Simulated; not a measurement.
# BaGe3Pt (P1): convergence with wavefunction cutoff

Aim: find how far wavefunction cutoff must go before the results for BaGe3Pt settle, at PBEsol+U. This setting moves, with any that are tied to it; all else stays.

Program: an electronic-structure code. These are calculated values, not measurements. Logs are shortened: lines on timing, memory, paths and dates and some standing lists are left out, and cuts for length are marked.

## Step 1: The cell of the first run

The typed cell holds 5 atoms: a = 6.050 Å, b = 6.050 Å, c = 6.050 Å, α = 135.68°, β = 135.68°, γ = 64.47°.

The cell isn't the ideal one: atoms moved at random, drawn with an rms of 0.05 Å.

## Step 2: With wavefunction cutoff 200 eV

input.yaml

```yaml
crystal:
  lattice:
    - [-2.2818, 2.2818, 5.11705]
    - [2.2818, -2.2818, 5.11705]
    - [2.2818, 2.2818, -5.11705]
  atoms:
    - { symbol: Pt, position: [0.639309, 0.657608, 0.001539] }
    - { symbol: Ba, position: [-0.010582, 0.003203, -0.010887] }
    - { symbol: Ge, position: [0.25982, 0.760286, 0.512067] }
    - { symbol: Ge, position: [0.764465, 0.253739, 0.510171] }
    - { symbol: Ge, position: [0.402766, 0.397303, -0.000228] }
hamiltonian:
  xc: pbesol
  pseudopotentials: { kind: paw }
  hubbard: { sites: [{ species: Pt, l: d, u_eff: 6.0 }] }
kpoints:
  mp_grid: { grid: [5, 5, 6] }
scf:
  occupations: { method: gaussian, width: 0.05 }
output:
  forces: true
  stress: true
  eigenvalues: true
basis:
  ecutwfc: "200 eV"
```

Potentials or basis: built-in PAW.

Command:

```sh
> dft run input.yaml --threads 2 --pin off --max-ram 5632MiB --backend cpu --events-out ev --progress --plain --runs-dir out
```

Run time: 11 s. Hardware: 2 threads of Arm Neoverse V2, shared host; peak memory 0.56 GiB.

Results:

```yaml
Free_energy: -30972.0592 eV
Pressure: -1.4 GPa
Largest_force: 0.650 eV/Å
Band_gap_on_the_k_mesh: none (metal or under the smearing width)
```

## Step 3: With wavefunction cutoff 250 eV

input.yaml, as its differences from that of step 2:

```diff
@@ -24,2 +24,2 @@
 basis:
-  ecutwfc: "200 eV"
+  ecutwfc: "250 eV"
```

Potentials or basis: built-in PAW.

Command:

```sh
> dft run input.yaml --threads 2 --pin off --max-ram 5632MiB --backend cpu --events-out ev --progress --plain --runs-dir out
```

It took 14 s on 2 threads of Arm Neoverse V2, shared host; peak memory 0.56 GiB.

What came out:

- Free energy: -31002.7724 eV
- Pressure: -0.3 GPa
- Largest force: 0.537 eV/Å
- Band gap on the k mesh: none (metal or under the smearing width)

## Step 4: With wavefunction cutoff 300 eV

input.yaml, as its differences from that of step 3:

```diff
@@ -24,2 +24,2 @@
 basis:
-  ecutwfc: "250 eV"
+  ecutwfc: "300 eV"
```

Command:

```sh
> dft run input.yaml --threads 2 --pin off --max-ram 5632MiB --backend cpu --events-out ev --progress --plain --runs-dir out
```

Wall time 17 s (2 threads of Arm Neoverse V2, shared host); peak memory 0.62 GiB.

Results:

```yaml
Free_energy: -31007.5722 eV
Pressure: 0.3 GPa
Largest_force: 0.564 eV/Å
Band_gap_on_the_k_mesh: none (metal or under the smearing width)
```

## Step 5: With wavefunction cutoff 350 eV

input.yaml, as its differences from that of step 4:

```diff
@@ -24,2 +24,2 @@
 basis:
-  ecutwfc: "300 eV"
+  ecutwfc: "350 eV"
```

Command:

```sh
> dft run input.yaml --threads 2 --pin off --max-ram 5632MiB --backend cpu --events-out ev --progress --plain --runs-dir out
```

Wall time 21 s (2 threads of Arm Neoverse V2, shared host); peak memory 0.68 GiB.

Results:

* Free energy: -31008.0949 eV
* Pressure: 0.1 GPa
* Largest force: 0.581 eV/Å
* Band gap on the k mesh: none (metal or under the smearing width)

## Step 6: With wavefunction cutoff 400 eV

input.yaml, as its differences from that of step 5:

```diff
@@ -24,2 +24,2 @@
 basis:
-  ecutwfc: "350 eV"
+  ecutwfc: "400 eV"
```

Potentials or basis: built-in PAW.

Command:

```sh
> dft run input.yaml --threads 2 --pin off --max-ram 5632MiB --backend cpu --events-out ev --progress --plain --runs-dir out
```

It took 28 s on 2 threads of Arm Neoverse V2, shared host; peak memory 0.75 GiB.

The run converged. Its results:

```yaml
Free_energy: -31008.1255 eV
Pressure: 0.1 GPa
Largest_force: 0.579 eV/Å
Band_gap_on_the_k_mesh: none (metal or under the smearing width)
```

## Step 7: With wavefunction cutoff 450 eV

input.yaml, as its differences from that of step 6:

```diff
@@ -24,2 +24,2 @@
 basis:
-  ecutwfc: "400 eV"
+  ecutwfc: "450 eV"
```

Command:

```sh
> dft run input.yaml --threads 2 --pin off --max-ram 5632MiB --backend cpu --events-out ev --progress --plain --runs-dir out
```

Wall time 27 s (2 threads of Arm Neoverse V2, shared host); peak memory 0.82 GiB.

It converged, with:

```
Free energy            : -31008.1289 eV
Pressure               : 0.1 GPa
Largest force          : 0.579 eV/Å
Band gap on the k mesh : none (metal or under the smearing width)
```

## Step 8: With wavefunction cutoff 500 eV

input.yaml, as its differences from that of step 7:

```diff
@@ -24,2 +24,2 @@
 basis:
-  ecutwfc: "450 eV"
+  ecutwfc: "500 eV"
```

Command:

```sh
> dft run input.yaml --threads 2 --pin off --max-ram 5632MiB --backend cpu --events-out ev --progress --plain --runs-dir out
```

Run time: 30 s. Hardware: 2 threads of Arm Neoverse V2, shared host; peak memory 0.88 GiB.

It converged, with:

```yaml
Free_energy: -31008.1316 eV
Pressure: 0.1 GPa
Largest_force: 0.579 eV/Å
Band_gap_on_the_k_mesh: none (metal or under the smearing width)
```

## Step 9: With wavefunction cutoff 600 eV

input.yaml, as its differences from that of step 8:

```diff
@@ -24,2 +24,2 @@
 basis:
-  ecutwfc: "500 eV"
+  ecutwfc: "600 eV"
```

Potentials or basis: built-in PAW.

Command:

```sh
> dft run input.yaml --threads 2 --pin off --max-ram 5632MiB --backend cpu --events-out ev --progress --plain --runs-dir out
```

Wall time 38 s (2 threads of Arm Neoverse V2, shared host); peak memory 1 GiB.

It converged, with:

```yaml
Free_energy: -31008.1327 eV
Pressure: 0.1 GPa
Largest_force: 0.579 eV/Å
Band_gap_on_the_k_mesh: none (metal or under the smearing width)
```

## Step 10: With wavefunction cutoff 800 eV

input.yaml, as its differences from that of step 9:

```diff
@@ -24,2 +24,2 @@
 basis:
-  ecutwfc: "600 eV"
+  ecutwfc: "800 eV"
```

Potentials or basis: built-in PAW.

Command:

```sh
> dft run input.yaml --threads 2 --pin off --max-ram 5632MiB --backend cpu --events-out ev --progress --plain --runs-dir out
```

The log of the run:

```text
Warning: RAYON_NUM_THREADS=2 ignored (pool sized by the plan → 2); use --threads N
Pt: projections on atomic orbitals take those of the free atom [Kr 4d10 4f14] 5s2 5p6 5d9 6s1, of charge +0.00 (hamiltonian.pseudopotentials.projection_atoms); the dataset's partial waves leave at most 9.1e-5 of an orbital's norm unspanned inside its sphere
Ba: projections on atomic orbitals take those of the free atom [Kr 4d10] 5s2 5p6 6s2, of charge +0.00 (hamiltonian.pseudopotentials.projection_atoms); the dataset's partial waves leave at most 9.7e-6 of an orbital's norm unspanned inside its sphere
Ge: projections on atomic orbitals take those of the free atom [Ar] 3d10 4s2 4p2, of charge +0.00 (hamiltonian.pseudopotentials.projection_atoms); the dataset's partial waves leave at most 1.2e-6 of an orbital's norm unspanned inside its sphere
Engine: dft, aarch64-unknown-linux-gnu
Pseudopotentials: kind: paw
Pseudopotential: Pt, paw, valence charge 18, recommended cutoff 420 eV (normal), Pt.paw
Pseudopotential: Ba, paw, valence charge 10, recommended cutoff 420 eV (normal), Ba.paw
Pseudopotential: Ge, paw, valence charge 14, recommended cutoff 420 eV (normal), Ge.paw
Functional definition: PBEsol
  exchange = pbesol_x
  correlation = pbesol_c
Crystal: 5 atoms, lattice volume = 106.570 Å³
Basis set: ecut = 800 eV, 5503 PW (Γ), exchange–correlation on 120×120×120 points (8 copies of the dense FFT grid, shifted against one another)
Bands: 42, of which v1, the nominal top of the filled ones, is band 35 counted from 1 (34 counted from 0)
Symmetry: 1 space group operations
Space group: P1 (ITA 1), of the structure as read, at distance tolerance 4.7e-5 Å
k-points: 76 of 150 (time reversal used)
Non-local potential: Pt, projectors of the file, l = 0: 3, l = 1: 2, l = 2: 2, l = 3: 1
Non-local potential: Ba, projectors of the file, l = 0: 3, l = 1: 2, l = 2: 2, l = 3: 2
Non-local potential: Ge, projectors of the file, l = 0: 2, l = 1: 2, l = 2: 3, l = 3: 1
PAW form: soft (Blöchl's): semilocal exchange-correlation on the pseudo side does not see the compensation charge
PAW frozen core: Pt, regenerated for the run's functional, and the local potential with it (the file was generated under x = pbe(κ = 0.804, μ = 0.2195149727645171), c = pbe(β = 0.06672455060314922))
PAW frozen core: Ba, regenerated for the run's functional, and the local potential with it (the file was generated under x = pbe(κ = 0.804, μ = 0.2195149727645171), c = pbe(β = 0.06672455060314922))
PAW frozen core: Ge, regenerated for the run's functional, and the local potential with it (the file was generated under x = pbe(κ = 0.804, μ = 0.2195149727645171), c = pbe(β = 0.06672455060314922))
PAW one-centre angular grid: Pt, 590 points (default); XC on 64 Gauss nodes
PAW one-centre angular grid: Ba, 194 points (default); XC on 64 Gauss nodes
PAW one-centre angular grid: Ge, 590 points (default); XC on 64 Gauss nodes
Initial density: superposition of atomic densities (chi_scale 0.1, normalization cell, long waves kept (reshape's long-wave potential 0.00 eV rms))
Initial wavefunctions: pseudopotential atomic-orbital guess
Functional: x = pbesol(κ = 0.804, μ = 0.12345679012345678), c = pbesol(β = 0.046)
SCF iter   1: F=—  HF=-31011.752163 eV  |F-HF|=—  |Δ(HF+E_count)|=         —  Δρ=9.17e-2  dr2=1.83e1  ethr=3.10e-3  ⟨swp⟩=10.2  Hψ=15176  notcnv=0  defer=6
preconditioner: auto → Kerker (q_TF=auto, 2.544 Å⁻¹)  [metal: Δε(μ)=0.045 eV  Ē_g=17.491 eV  σ=0.050 eV  W_gap=0.48  n_scr=32 (ndim 8)  ℏωp=27.9 eV  f_vac=0.000  D(μ)=1.52/eV (n_scr^D=10)]
SCF iter   2: F=—  HF=-31008.514799 eV  |F-HF|=—  |Δ(HF+E_count)|=    3.24e0  Δρ=2.40e-2  dr2=1.77e0  ethr=3.10e-3  ⟨swp⟩=3.5  Hψ=7167  notcnv=0  defer=166
SCF iter   3: F=—  HF=-31008.307891 eV  |F-HF|=—  |Δ(HF+E_count)|=   2.07e-1  Δρ=1.43e-2  dr2=6.28e-1  ethr=2.52e-3  ⟨swp⟩=3.1  Hψ=4469  notcnv=0  defer=159
SCF iter   4: F=—  HF=-31008.141121 eV  |F-HF|=—  |Δ(HF+E_count)|=   1.67e-1  Δρ=3.53e-3  dr2=3.30e-2  ethr=8.98e-4  ⟨swp⟩=4.3  Hψ=5043  notcnv=0  defer=160
SCF iter   5: F=—  HF=-31008.134136 eV  |F-HF|=—  |Δ(HF+E_count)|=   6.99e-3  Δρ=1.16e-3  dr2=2.32e-3  ethr=4.72e-5  ⟨swp⟩=3.3  Hψ=4940  notcnv=0  defer=160
SCF iter   6: F=—  HF=-31008.133536 eV  |F-HF|=—  |Δ(HF+E_count)|=   6.00e-4  Δρ=5.98e-4  dr2=4.71e-4  ethr=3.31e-6  ⟨swp⟩=2.0  Hψ=5343  notcnv=0  defer=160
SCF iter   7: F=—  HF=-31008.133330 eV  |F-HF|=—  |Δ(HF+E_count)|=   2.06e-4  Δρ=2.39e-4  dr2=6.38e-5  ethr=6.72e-7  ⟨swp⟩=2.0  Hψ=5314  notcnv=0  defer=160
SCF iter   8: F=—  HF=-31008.133171 eV  |F-HF|=—  |Δ(HF+E_count)|=   1.59e-4  Δρ=4.69e-5  dr2=2.67e-6  ethr=9.11e-8  ⟨swp⟩=2.0  Hψ=5456  notcnv=0  defer=160
SCF iter   9: F=—  HF=-31008.133172 eV  |F-HF|=—  |Δ(HF+E_count)|=   4.66e-7  Δρ=1.52e-5  dr2=3.47e-7  ethr=3.82e-9  ⟨swp⟩=2.0  Hψ=5312  notcnv=0  defer=160
SCF iter  10: F=-31008.133172 eV  HF=-31008.133172 eV  |F-HF|=5.51e-8  |Δ(HF+E_count)|=   1.18e-7  Δρ=7.54e-6  dr2=1.00e-7  ethr=1.43e-10  ⟨swp⟩=12.4  Hψ=16632  notcnv=0
SCF 1 converged in 10 iterations: F = -31008.133172 eV  dr2 = 1.00e-7
SCF converged after 10 iterations
Free energy (F): -31008.133172 eV
Harris-Foulkes:  -31008.133172 eV  (|F-HF|=5.51e-8)
Internal energy: -31008.130735 eV  (E = F + TS)
E sigma→0 (E₀):  -31008.131953 eV
Entropy (-TS):   -0.002437 eV (-0.487 meV/atom)
Fermi energy:    12.431533 eV
--- Per-component energies (eV) ---
  E_band       = -617.010784
  E_kinetic    = 1148.704110
  E_local      = -9741.059345  (includes V_loc(G=0)·N_el)
  E_nonlocal   = 1519.293999
  E_hartree    = 4190.124126
  E_xc         = -655.775343
  E_vxc        = -636.990434  (∫ρ·V_xc dr)
  E_hubbard    = 1.996506  (on-site DFT+U / exact-exchange correction)
  E_vhub       = -23.823464  (the Hubbard potential's part of the band-sum identity)
  E_paw        = -20392.072195  (= ΣΔE_a)
  E_vpaw       = -1263.381150  (= ΣTr[D̂ρ^β])
  E_aug_tail   = 0.000082  (compensation charges beyond the density's cutoff)
  E_ewald      = -7082.534897
  E_core_change = 3.192223  (= ΣΔE_core)
  E_smearing   = -0.002437  (= −TS)
  E_closure    = 0.000000  (closes the sum)
  Σ components = -31008.133172   (vs F -31008.133172, Δ=0.00e0)
--- Forces (eV/Å), atoms counted from 1 ---
  atom   1  Pt    -0.34410268     0.45063809    -0.11826965
  atom   2  Ba     0.01493668     0.28734247    -0.00557277
  atom   3  Ge    -0.12129183    -0.46966047     0.20004271
  atom   4  Ge     0.31752304    -0.16524114     0.21203596
  atom   5  Ge     0.13293917    -0.10303803    -0.28823361
  max |Σ_I F_I| component: 4.09e-5 eV/Å
--- Stress (GPa, compression-positive) ---
       -0.273075      -0.060067       0.632530
       -0.060067      -0.188684      -0.372577
        0.632530      -0.372577       0.638552
  P = ⅓ Tr σ = 0.0589 GPa (0.589 kbar)
--- Band table (eV; the first three rows and the last of 76) ---
  k-point 0: bands = ["-84.7314", "-39.0412", "-39.0266", "-38.9687", "-14.8307", "-12.1409", "-12.1379", "-12.1170", "-12.1102", "-12.1079", "-12.0541", "-12.0515", "-12.0402", "-12.0358", "-12.0316", "-11.9959", "-11.9750", "-11.9593", "-11.9483", "-11.9480", "-0.4008", "-0.0876", "-0.0838", "0.8616", "4.5527", "5.1489", "6.6400", "6.6478", "7.3202", "8.4241", "8.9830", "9.0126", "10.0904", "10.0933", "13.0344", "13.0469", "13.3220", "13.8551", "16.5538", "16.7855", "16.8230", "17.0225"]
  k-point 1: bands = ["-84.7314", "-39.0413", "-39.0267", "-38.9687", "-14.8238", "-12.1401", "-12.1298", "-12.1213", "-12.1131", "-12.1031", "-12.0645", "-12.0479", "-12.0456", "-12.0370", "-12.0283", "-11.9942", "-11.9741", "-11.9646", "-11.9468", "-11.9457", "-0.4058", "-0.3004", "-0.1637", "1.4495", "4.2039", "5.0186", "6.5102", "6.7718", "7.2703", "8.1040", "8.8079", "9.0767", "10.5856", "11.3415", "11.4455", "11.7662", "14.2938", "15.0492", "15.2192", "16.6277", "16.7744", "17.9477"]
  k-point 2: bands = ["-84.7314", "-39.0415", "-39.0270", "-38.9686", "-14.8129", "-12.1398", "-12.1319", "-12.1195", "-12.1074", "-12.0983", "-12.0862", "-12.0589", "-12.0389", "-12.0337", "-12.0245", "-11.9928", "-11.9676", "-11.9662", "-11.9489", "-11.9454", "-0.4916", "-0.3196", "-0.3004", "2.4310", "3.6677", "4.5646", "6.7346", "7.0024", "7.1760", "7.7521", "8.3321", "8.4995", "10.2579", "10.8066", "10.8286", "14.1654", "14.5763", "15.2795", "16.6393", "17.0120", "17.1938", "17.5418"]
  k-point 75: bands = ["-84.7314", "-39.0414", "-39.0270", "-38.9686", "-14.8148", "-12.1402", "-12.1295", "-12.1186", "-12.1097", "-12.0984", "-12.0831", "-12.0559", "-12.0391", "-12.0360", "-12.0273", "-11.9927", "-11.9707", "-11.9640", "-11.9496", "-11.9447", "-0.5575", "-0.3187", "-0.2308", "2.3075", "3.6083", "4.8244", "6.6792", "7.0208", "7.1183", "7.7533", "8.4187", "8.7210", "10.3331", "10.8131", "11.2275", "13.3586", "14.4670", "15.4030", "15.8643", "16.3524", "17.1099", "17.5786"]
Occupation matrices written to <dir>
```

It took 57 s on 2 threads of Arm Neoverse V2, shared host; peak memory 1.4 GiB.

Results:

```
Free energy            : -31008.1332 eV
Pressure               : 0.1 GPa
Largest force          : 0.579 eV/Å
Band gap on the k mesh : none (metal or under the smearing width)
```

## Step 11: The series at a glance

```csv
wavefunction cutoff,"energy less the tightest run, at zero smearing (meV/atom)",pressure (GPa),largest force (eV/Å),SCF cycles,CPU time (s),peak memory (GiB)
200 eV,7214.89,-1.42,0.650,10,22,0.56
250 eV,1072.17,-0.30,0.537,10,27,0.56
300 eV,112.20,0.25,0.564,10,33,0.62
350 eV,7.66,0.09,0.581,10,41,0.68
400 eV,1.53,0.07,0.579,11,56,0.75
450 eV,0.86,0.06,0.579,10,53,0.82
500 eV,0.31,0.06,0.579,10,59,0.88
600 eV,0.10,0.06,0.579,10,76,1
800 eV,0.00,0.06,0.579,10,110,1.4
```

Against the tightest run, the energy stays within 1 meV/atom from 450 eV on; the pressure stays within 0.1 GPa from 350 eV on; the largest force stays within 0.005 eV/Å from 350 eV on. The tightest run that finished is the yardstick and may itself not be fully converged.

Caveats: U without spin polarisation on a metal has little footing; the PAW data sets come from PBE, with cores solved anew for the run's functional, which leaves a small shift of forces and pressure; the U is typed as a test and isn't derived for this compound.
